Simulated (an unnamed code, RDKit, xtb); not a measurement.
# C5H11NO: which of the isomers drawn lies lowest?, part 2 of 2

Which of a sample of isomers of C5H11NO is the most stable in the gas at 298.15 K, and what are its properties? The sample is small against all isomers, and the most stable one of this formula need not be in it.

xtb, the unnamed code and PySCF; isolated molecules.

### 10 c962a at MP2/def2-TZVPP

Input file input.yaml:

```yaml
crystal:
  periodic: [false, false, false]
  atoms:
    - {symbol: C, position_ang: [-0.807446, 0.982683, -0.636201]}
    - {symbol: C, position_ang: [-1.353218, -0.395625, -0.994996]}
    - {symbol: C, position_ang: [-1.939988, -0.368453, -2.411609]}
    - {symbol: C, position_ang: [-2.433297, -0.804019, 0.014367]}
    - {symbol: C, position_ang: [-0.189720, -1.402927, -0.937036]}
    - {symbol: N, position_ang: [-0.511746, -2.688603, -1.242986]}
    - {symbol: O, position_ang: [0.942495, -1.083132, -0.638090]}
    - {symbol: H, position_ang: [-1.616025, 1.729233, -0.665034]}
    - {symbol: H, position_ang: [-0.018581, 1.288263, -1.337410]}
    - {symbol: H, position_ang: [-0.363391, 0.980184, 0.368806]}
    - {symbol: H, position_ang: [-2.735422, 0.390552, -2.476371]}
    - {symbol: H, position_ang: [-2.383739, -1.333622, -2.701959]}
    - {symbol: H, position_ang: [-1.169377, -0.114720, -3.155397]}
    - {symbol: H, position_ang: [-2.021293, -0.863880, 1.033250]}
    - {symbol: H, position_ang: [-2.884335, -1.779760, -0.224671]}
    - {symbol: H, position_ang: [-3.244925, -0.059540, 0.020929]}
    - {symbol: H, position_ang: [0.223025, -3.382553, -1.214596]}
    - {symbol: H, position_ang: [-1.445711, -2.972419, -1.494776]}
basis:
  gaussian:
    orbitals: def2-TZVPP
correlation:
  method: mp2
  frozen_orbitals: {"N": 1, C: 1, H: 0, O: 1}
```

Started as:

```bash
dft run input.yaml --threads 4 --pin off --max-ram 8700MiB --events-out events.jsonl --progress --plain --runs-dir runs
```

Log:

```text
Warning: RAYON_NUM_THREADS=4 ignored (pool sized by the plan → 4); use --threads N
Functional definition: HF
  name "HF"
  exchange = exact_x
  correlation = 0
2194 factors; integrals over basis functions are off by at most 1.0e-3 eV
mean field evaluation 1: about -8842.4454 eV, gradient 5.3e1 eV
mean field evaluation 2: about -8842.7772 eV, gradient 5.3e1 eV
mean field evaluation 4: about -8849.2589 eV, gradient 6.7e0 eV
mean field evaluation 8: about -8849.3879 eV, gradient 5.1e-1 eV
mean field evaluation 16: about -8849.3897 eV, gradient 2.6e-6 eV
mean field -8849.38966591 eV, -325.2090718904 hartree, gradient 2.6e-6 eV, S^2 0.000000; 0 other end points of the search recorded, 0 dependent functions left out
7 core orbitals not correlated: weight in the atoms' cores, before any rotation towards them, 1.000 or more for the frozen orbitals, at most 0.000 for the correlated occupied ones
reference -8849.38966591 eV, -325.2090718904 hartree; 21, 21 occupied and 343, 343 virtual orbitals, 2194 factors
second order -35.52454775 eV of doubles, -0.00000000 eV of singles
Total energy: -8884.91421366 eV, -326.5145749409 hartree
```

It took 12 s on 4 threads of Arm Neoverse V1, shared host; peak memory 1.5 GiB.

### 11 c174b at CCSD(T)/def2-SVP

Input file input.yaml:

```yaml
crystal:
  periodic: [false, false, false]
  atoms:
    - {symbol: C, position_ang: [-2.067130, -2.188777, -0.769833]}
    - {symbol: C, position_ang: [-1.937928, -0.820996, -0.119947]}
    - {symbol: C, position_ang: [-0.748857, -0.721047, 0.826307]}
    - {symbol: C, position_ang: [-0.601100, 0.643207, 1.478159]}
    - {symbol: C, position_ang: [-0.166769, 1.719702, 0.494633]}
    - {symbol: "N", position_ang: [-0.419593, 2.994943, 0.892220]}
    - {symbol: O, position_ang: [0.387764, 1.465574, -0.555132]}
    - {symbol: H, position_ang: [-2.191900, -2.982852, -0.015475]}
    - {symbol: H, position_ang: [-1.168892, -2.432815, -1.359119]}
    - {symbol: H, position_ang: [-2.932343, -2.236238, -1.448411]}
    - {symbol: H, position_ang: [-2.865020, -0.582253, 0.432459]}
    - {symbol: H, position_ang: [-1.833581, -0.049983, -0.901220]}
    - {symbol: H, position_ang: [-0.835034, -1.490250, 1.612453]}
    - {symbol: H, position_ang: [0.176609, -0.934503, 0.267289]}
    - {symbol: H, position_ang: [0.170773, 0.608028, 2.267247]}
    - {symbol: H, position_ang: [-1.536788, 0.947325, 1.979080]}
    - {symbol: H, position_ang: [-0.102752, 3.753236, 0.302760]}
    - {symbol: H, position_ang: [-0.871973, 3.208622, 1.768235]}
basis:
  gaussian:
    orbitals: def2-SVP
correlation:
  method: ccsd_t
  frozen_orbitals: {"N": 1, C: 1, H: 0, O: 1}
```

Started as:

```bash
dft run input.yaml --threads 4 --pin off --max-ram 8700MiB --events-out events.jsonl --progress --plain --runs-dir runs
```

Log, shortened:

```text
Warning: RAYON_NUM_THREADS=4 ignored (pool sized by the plan → 4); use --threads N
[... 2 set-up lines as earlier in the session ...]
[...]
1575 factors; integrals over basis functions are off by at most 1.2e-3 eV
[...]
mean field -8839.49174264 eV, -324.8453299194 hartree, gradient 5.1e-6 eV, S^2 0.000000; 0 other end points of the search recorded, 0 dependent functions left out
7 core orbitals not correlated: weight in the atoms' cores, before any rotation towards them, 1.000 or more for the frozen orbitals, at most 0.000 for the correlated occupied ones
reference -8839.49174264 eV, -324.8453299194 hartree; 21, 21 occupied and 125, 125 virtual orbitals, 1575 factors
second order -28.66149283 eV of doubles, -0.00000000 eV of singles
cycle   1  -29.61653192 eV  change   -9.6e-1 eV  update   1.2e-1
[...]
cycle   9  -30.53706115 eV  change   -6.1e-6 eV  update   2.8e-5
perturbative correction -0.95193985 eV, -0.0349831443 hartree
Total energy: -8870.98074364 eV, -326.0025293622 hartree
```

It took 50 s on 4 threads of Arm Neoverse V1, shared host; peak memory 1.6 GiB.

### 12 Free energies and the winner

Energies in kcal/mol from c962a; G adds the thermal terms to the CCSD(T)/def2-SVP + MP2/def2-TZVPP - MP2/def2-SVP energy. The columns left of the relaxed level are at the tight-binding geometries.

```csv
label,SMILES,spin,GFN2-xTB,HF/STO-3G,r2SCAN-D4/def2-SVP,PBE0-D3(BJ)/def2-SVP,HF/def2-SVP,MP2/def2-SVP,CCSD(T)/def2-SVP + MP2/def2-TZVPP - MP2/def2-SVP,G,share at equilibrium,T1
c962a,CC(C)(C)C(N)=O,singlet,0.0,0.0,0.0,0.0,0.0,0.0,0.0,0.0,96.6 %,0.012
c174b,CCCCC(N)=O,singlet,2.1,-1.4,1.3,0.5,-1.7,2.9,2.0,2.0,3.4 %,0.012
c661b,CCNC(=O)CC,singlet,-1.0,-3.2,3.6,2.8,0.2,6.0,5.7,5.3,< 0.1 %,0.012
c780b,CCCC(=O)NC,singlet,0.5,-0.6,4.8,4.0,2.1,7.4,7.0,7.1,< 0.1 %,0.012
c959a,CCN(C)C(C)=O,singlet,-3.7,0.2,10.2,9.5,8.9,12.7,12.0,11.9,< 0.1 %,0.013
c144b,CC(C)N(C)C=O,singlet,-1.0,3.8,12.1,11.3,11.8,13.2,13.5,13.4,< 0.1 %,0.013
c918b,CCC(=O)CCN,singlet,22.6,5.5,21.5,19.9,16.1,21.3,18.1,17.7,< 0.1 %,0.011
```

Lowest found: c962a, `CC(C)(C)C(N)=O`, a singlet. Some bond lengths: C1–C2 1.525 Å, C2–C3 1.534 Å, C2–C4 1.534 Å, C2–C5 1.540 Å, C5–N6 1.360 Å, C5–O7 1.214 Å, C1–H8 1.101 Å, C1–H9 1.099 Å, C1–H10 1.099 Å, C3–H11 1.101 Å, C3–H12 1.101 Å, C3–H13 1.101 Å, C4–H14 1.101 Å, C4–H15 1.101 Å, C4–H16 1.101 Å, N6–H17 1.011 Å. Some angles: C1–C2–C3 109.8°, C1–C2–C4 109.7°, C1–C2–C5 108.2°, C3–C2–C4 110.1°, C3–C2–C5 109.6°, C4–C2–C5 109.5°, C2–C5–N6 115.5°, C2–C5–O7 122.8°, N6–C5–O7 121.7°, C2–C1–H8 110.1°.

```xyz
18

C    -0.8074    0.9827   -0.6362
C    -1.3532   -0.3956   -0.9950
C    -1.9400   -0.3685   -2.4116
C    -2.4333   -0.8040    0.0144
C    -0.1897   -1.4029   -0.9370
N    -0.5117   -2.6886   -1.2430
O     0.9425   -1.0831   -0.6381
H    -1.6160    1.7292   -0.6650
H    -0.0186    1.2883   -1.3374
H    -0.3634    0.9802    0.3688
H    -2.7354    0.3906   -2.4764
H    -2.3837   -1.3336   -2.7020
H    -1.1694   -0.1147   -3.1554
H    -2.0213   -0.8639    1.0333
H    -2.8843   -1.7798   -0.2247
H    -3.2449   -0.0595    0.0209
H     0.2230   -3.3826   -1.2146
H    -1.4457   -2.9724   -1.4948
```

### 13 Results

The summary covers parts 1 to 2.

| quantity | value |
| --- | --- |
| lowest structure found | CC(C)(C)C(N)=O, singlet |
| next finalist | CCCCC(N)=O, singlet, 2.0 kcal/mol higher in G |
| share at equilibrium, among the finalists | 96.6 % |
| funnel | 43 starts, 42 minima at GFN2-xTB, 18 screening runs, 7 relaxed, 7 ranked |

In words: The search ends on `CC(C)(C)C(N)=O`. The margin, 2.0 kcal/mol, is modest. r2SCAN-D4/def2-SVP, PBE0-D3(BJ)/def2-SVP and MP2/def2-SVP already put its bonding pattern lowest among the structures in one piece; GFN2-xTB favours the singlet CCN(C)C(C)=O; HF/STO-3G favours the singlet CCNC(=O)CC; HF/def2-SVP favours the singlet CCCCC(N)=O. 26 minima inside the window were never screened. Measured heats of formation are -313.1 kJ/mol (298.15 K; CRC Handbook of Chemistry and Physics) for c962a and -290.2 kJ/mol (298.15 K; CRC Handbook of Chemistry and Physics) for c174b: a difference of +22.9 kJ/mol, against +9.9 calculated. The search is not exhaustive (a finite list of starts, one conformer a finalist), so a lower isomer can't be ruled out. Only 14 drawn patterns were tried, so whole families of isomers are missing, and the result ranks this sample alone. The lowest isomer need not be the one that is made and kept in a bottle, which depends on barriers.
